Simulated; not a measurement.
**CH₄Al₂O₂: a spread of methods and bases**

Aim: run CH₄Al₂O₂ under a spread of inputs, and see what each costs and gives.

Method: the settings change from run to run; program: unnamed code, Gaussian basis.

## Step 1: The geometry

An earlier PBE0-D4 in a triple-zeta def2 set relaxation fixed the geometry.

9 atoms, charge 0, spin multiplicity 1.

Atoms are counted from 1 here; the program's logs count them from 0.

Bond lengths: O1–C2 1.382 Å, O1–H6 0.961 Å, C2–Al3 1.975 Å, C2–Al4 1.963 Å, C2–H7 1.169 Å, Al3–Al4 2.443 Å, Al3–H8 1.595 Å, Al4–O5 1.697 Å, O5–H9 0.956 Å. Angles: C2–O1–H6 109.1°, O1–C2–Al3 134.0°, O1–C2–Al4 145.6°, O1–C2–H7 113.1°, Al3–C2–Al4 76.7°, Al3–C2–H7 82.5°, Al4–C2–H7 81.6°, C2–Al3–Al4 51.4°, C2–Al3–H8 138.0°, Al4–Al3–H8 165.1°, C2–Al4–Al3 51.9°, C2–Al4–O5 135.1°, Al3–Al4–O5 167.4°, Al4–O5–H9 125.2°.

## Step 2: HSE06/def2-TZVPP

Options: multiplicity 3, D4 dispersion.

The input, in.yaml:

```yaml
crystal:
  periodic: [false, false, false]
  atoms:
    - {symbol: O, position_ang: [1.527582, 0.050460, -1.527278]}
    - {symbol: C, position_ang: [0.698913, -0.190410, -0.447816]}
    - {symbol: Al, position_ang: [0.017767, -1.829193, 0.419036]}
    - {symbol: Al, position_ang: [-0.836379, 0.453489, 0.591838]}
    - {symbol: O, position_ang: [-1.753724, 1.880716, 0.624395]}
    - {symbol: H, position_ang: [1.490201, 0.984252, -1.750974]}
    - {symbol: H, position_ang: [1.234935, -0.051436, 0.581934]}
    - {symbol: H, position_ang: [0.174766, -3.408544, 0.256709]}
    - {symbol: H, position_ang: [-2.465559, 2.064366, 1.235055]}
basis:
  gaussian: {orbitals: def2-TZVPP}
magnetization: {spin_polarized: true, initial_magnetization: 2}
hamiltonian: {xc: {name: HSE06}, dispersion: d4}
```

The run is started by

```console
> dft run in.yaml --threads 2 --pin off --events-out ev --progress --plain --max-ram 4352MiB
```

The log of the run:

```text
Functional definition: HSE06
  name "HSE06"
  cite "Heyd, Scuseria & Ernzerhof, J. Chem. Phys. 118, 8207 (2003) doi:10.1063/1.1564060"
  cite "Krukau, Vydrov, Izmaylov & Scuseria, J. Chem. Phys. 125, 224106 (2006) doi:10.1063/1.2404663"
  cite "Heyd & Scuseria, J. Chem. Phys. 120, 7274 (2004) doi:10.1063/1.1668634"
  cite "Ernzerhof & Perdew, J. Chem. Phys. 109, 3313 (1998) doi:10.1063/1.476928"
  cite "Perdew, Burke & Ernzerhof, Phys. Rev. Lett. 77, 3865 (1996) doi:10.1103/PhysRevLett.77.3865"
  parent pbe
  parameter a = 0.25
  parameter omega = 0.11/bohr
  # The whole range is PBE's own exchange, as in plane waves. The composition of these papers is wPBEh.
  exchange = pbe_x - a*pbe_x_sr(omega) + a*exact_x_sr(omega)
  correlation = pbe_c
1318 factors; their error is unknown
117 factors; integrals over basis functions are off by at most 4.9e-7 eV
mean field evaluation 1: about -18362.5712 eV, gradient 6.0e1 eV
mean field evaluation 2: about -18254.6785 eV, gradient 1.5e2 eV
mean field evaluation 4: about -18376.4716 eV, gradient 1.5e1 eV
mean field evaluation 8: about -18377.3590 eV, gradient 3.0e-1 eV
mean field evaluation 16: about -18377.3916 eV, gradient 3.7e-3 eV
mean field evaluation 32: about -18377.0397 eV, gradient 3.3e0 eV
mean field -18377.39157640 eV, -675.3566837892 hartree, gradient 1.4e-5 eV, S^2 2.006121; 3 other end points of the search recorded, 0 dependent functions left out
reference -18377.39162835 eV, -675.3566856985 hartree; 27, 25 occupied and 206, 208 virtual orbitals, 1318 factors
Total energy: -18377.53138185 eV, -675.3618215448 hartree
```

Wall time 16 s (2 threads of Arm Neoverse V2, shared host); peak memory 0.81 GiB.

⟨S²⟩ 2.006.

## Step 3: rPW86-PBE/cc-pVTZ

Changes to in.yaml since step 2:

```diff
@@ -13,4 +13,4 @@
 basis:
-  gaussian: {orbitals: def2-TZVPP}
-magnetization: {spin_polarized: true, initial_magnetization: 2}
-hamiltonian: {xc: {name: HSE06}, dispersion: d4}
+  gaussian: {orbitals: cc-pVTZ}
+hamiltonian: {xc: {name: rPW86-PBE}}
+output: {forces: true}
```

The command is unchanged.

The log of the run (excerpt; [...] marks lines left out):

```text
Functional definition: rPW86-PBE
  name "rPW86-PBE"
  cite "Murray, Lee & Langreth, J. Chem. Theory Comput. 5, 2754 (2009) doi:10.1021/ct900365q"
  cite "Perdew, Burke & Ernzerhof, Phys. Rev. Lett. 77, 3865 (1996) doi:10.1103/PhysRevLett.77.3865"
  parent pbe
[...]
1284 factors; their error is unknown
[...]
mean field -18416.64616842 eV, -676.7992634382 hartree, gradient 4.0e-5 eV, S^2 0.000000; 0 other end points of the search recorded, 0 dependent functions left out
[...]
reference -18416.64629576 eV, -676.7992681179 hartree; 26, 26 occupied and 188, 188 virtual orbitals, 1284 factors
Total energy: -18416.64629576 eV, -676.7992681179 hartree
Atom 0 at     1.527582     0.050460    -1.527278 Å, force     0.470716    -0.328418    -0.510357 eV/Å
Atom 1 at     0.698913    -0.190410    -0.447816 Å, force    -0.063918     0.031128     0.248313 eV/Å
Atom 2 at     0.017767    -1.829193     0.419036 Å, force    -0.084914    -0.314175     0.197495 eV/Å
Atom 3 at    -0.836379     0.453489     0.591838 Å, force     0.067708    -0.430626     0.220515 eV/Å
Atom 4 at    -1.753724     1.880716     0.624395 Å, force    -0.070485     0.560237    -0.306272 eV/Å
Atom 5 at     1.490201     0.984252    -1.750974 Å, force     0.008991     0.471363    -0.133011 eV/Å
Atom 6 at     1.234935    -0.051436     0.581934 Å, force     0.021068     0.013616     0.024994 eV/Å
Atom 7 at     0.174766    -3.408544     0.256709 Å, force     0.006357    -0.105116    -0.044168 eV/Å
Atom 8 at    -2.465559     2.064366     1.235055 Å, force    -0.355523     0.101991     0.302492 eV/Å
Dipole moment:    -0.183704     0.225704     0.155691 e Å
```

Run time: 8 s. Hardware: 2 threads of Arm Neoverse V2, shared host.

Largest force 0.768 eV/Å, dipole 1.59 D.

## Step 4: r2SCAN/STO-3G

This run has atoms shaken by 0.15 Å, D3(BJ) with three-body dispersion, relativity set to none.

The input, in.yaml:

```yaml
crystal:
  periodic: [false, false, false]
  atoms:
    - {symbol: O, position_ang: [1.520465, -0.132900, -1.515043]}
    - {symbol: C, position_ang: [0.505697, -0.128965, -0.539786]}
    - {symbol: Al, position_ang: [-0.209871, -1.761605, 0.100784]}
    - {symbol: Al, position_ang: [-1.020094, 0.485977, 0.655981]}
    - {symbol: O, position_ang: [-1.436649, 1.803445, 0.558257]}
    - {symbol: H, position_ang: [1.110762, 1.286268, -1.714708]}
    - {symbol: H, position_ang: [1.406791, 0.082769, 0.569031]}
    - {symbol: H, position_ang: [0.178350, -3.659035, 0.206856]}
    - {symbol: H, position_ang: [-2.370181, 2.022627, 1.224945]}
basis:
  gaussian: {orbitals: STO-3G}
hamiltonian: {xc: {name: r2SCAN}, dispersion: d3bjatm, pseudopotentials: {relativity: none}}
output: {forces: true}
```

Same command.

The log of the run (excerpt; [...] marks lines left out):

```text
Functional definition: r2SCAN
  name "r2SCAN"
  cite "Furness, Kaplan, Ning, Perdew & Sun, J. Phys. Chem. Lett. 11, 8208 (2020) doi:10.1021/acs.jpclett.0c02405"
  cite "Furness, Kaplan, Ning, Perdew & Sun, J. Phys. Chem. Lett. 11, 9248 (2020) doi:10.1021/acs.jpclett.0c03077"
  parent r2scan
[...]
468 factors; integrals over basis functions are off by at most 7.8e-5 eV
[...]
mean field -18146.30591469 eV, -666.8644423569 hartree, gradient 3.0e-5 eV, S^2 0.000000; 0 other end points of the search recorded, 0 dependent functions left out
[...]
reference -18146.30592159 eV, -666.8644426104 hartree; 26, 26 occupied and 11, 11 virtual orbitals, 468 factors
Total energy: -18146.36339914 eV, -666.8665548717 hartree
Atom 0 at     1.520465    -0.132900    -1.515043 Å, force    -1.899720     7.788472    -3.046230 eV/Å
Atom 1 at     0.505697    -0.128965    -0.539786 Å, force     2.167982    -0.763664     4.191139 eV/Å
Atom 2 at    -0.209871    -1.761605     0.100784 Å, force     0.049523    -2.754155     2.193868 eV/Å
Atom 3 at    -1.020094     0.485977     0.655981 Å, force     8.252336   -23.732187     0.298245 eV/Å
Atom 4 at    -1.436649     1.803445     0.558257 Å, force   -11.470284    22.269288     1.775023 eV/Å
Atom 5 at     1.110762     1.286268    -1.714708 Å, force     2.999345    -5.075492    -0.707104 eV/Å
Atom 6 at     1.406791     0.082769     0.569031 Å, force    -3.214836    -1.114915    -1.339576 eV/Å
Atom 7 at     0.178350    -3.659035     0.206856 Å, force    -0.913577     3.636657    -0.385480 eV/Å
Atom 8 at    -2.370181     2.022627     1.224945 Å, force     4.029230    -0.254004    -2.979884 eV/Å
Dipole moment:    -0.820702     0.235429     0.473830 e Å
```

Wall time 1.6 s (2 threads of Arm Neoverse V2, shared host).

Largest force 25.128 eV/Å, dipole 4.69 D.

## Step 5: r2SCANh/def2-TZVP

Set apart from the defaults: D4 dispersion.

The input, in.yaml:

```yaml
crystal:
  periodic: [false, false, false]
  atoms:
    - {symbol: O, position_ang: [1.527582, 0.050460, -1.527278]}
    - {symbol: C, position_ang: [0.698913, -0.190410, -0.447816]}
    - {symbol: Al, position_ang: [0.017767, -1.829193, 0.419036]}
    - {symbol: Al, position_ang: [-0.836379, 0.453489, 0.591838]}
    - {symbol: O, position_ang: [-1.753724, 1.880716, 0.624395]}
    - {symbol: H, position_ang: [1.490201, 0.984252, -1.750974]}
    - {symbol: H, position_ang: [1.234935, -0.051436, 0.581934]}
    - {symbol: H, position_ang: [0.174766, -3.408544, 0.256709]}
    - {symbol: H, position_ang: [-2.465559, 2.064366, 1.235055]}
basis:
  gaussian: {orbitals: def2-TZVP}
hamiltonian: {xc: {name: r2SCANh}, dispersion: d4}
output: {forces: true}
```

Same command.

The log of the run (excerpt; [...] marks lines left out):

```text
Functional definition: r2SCANh
  name "r2SCANh"
  cite "Bursch, Neugebauer, Ehlert & Grimme, J. Chem. Phys. 156, 134105 (2022) doi:10.1063/5.0086040"
  cite "Furness, Kaplan, Ning, Perdew & Sun, J. Phys. Chem. Lett. 11, 8208 (2020) doi:10.1021/acs.jpclett.0c02405"
  cite "Furness, Kaplan, Ning, Perdew & Sun, J. Phys. Chem. Lett. 11, 9248 (2020) doi:10.1021/acs.jpclett.0c03077"
  parent r2scan
[...]
1176 factors; their error is unknown
[...]
mean field -18387.58369364 eV, -675.7312371896 hartree, gradient 6.9e-5 eV, S^2 0.000000; 0 other end points of the search recorded, 0 dependent functions left out
[...]
reference -18387.58370690 eV, -675.7312376766 hartree; 26, 26 occupied and 165, 165 virtual orbitals, 1176 factors
Total energy: -18387.62847321 eV, -675.7328828084 hartree
Atom 0 at     1.527582     0.050460    -1.527278 Å, force     0.110246     0.016665    -0.113912 eV/Å
Atom 1 at     0.698913    -0.190410    -0.447816 Å, force    -0.158089    -0.030445     0.049836 eV/Å
Atom 2 at     0.017767    -1.829193     0.419036 Å, force     0.029222     0.001713     0.013535 eV/Å
Atom 3 at    -0.836379     0.453489     0.591838 Å, force     0.025740     0.021466     0.010351 eV/Å
Atom 4 at    -1.753724     1.880716     0.624395 Å, force     0.012839    -0.039950     0.009828 eV/Å
Atom 5 at     1.490201     0.984252    -1.750974 Å, force    -0.000835     0.004481     0.003141 eV/Å
Atom 6 at     1.234935    -0.051436     0.581934 Å, force    -0.029304    -0.008321     0.049240 eV/Å
Atom 7 at     0.174766    -3.408544     0.256709 Å, force    -0.001274     0.029837    -0.007120 eV/Å
Atom 8 at    -2.465559     2.064366     1.235055 Å, force     0.011456     0.004552    -0.014899 eV/Å
Dipole moment:    -0.210049     0.206274     0.198013 e Å
```

Wall time 7.5 s (2 threads of Arm Neoverse V2, shared host); peak memory 0.46 GiB.

Largest force 0.169 eV/Å, dipole 1.70 D.

(Continued in part 2 of 2.)
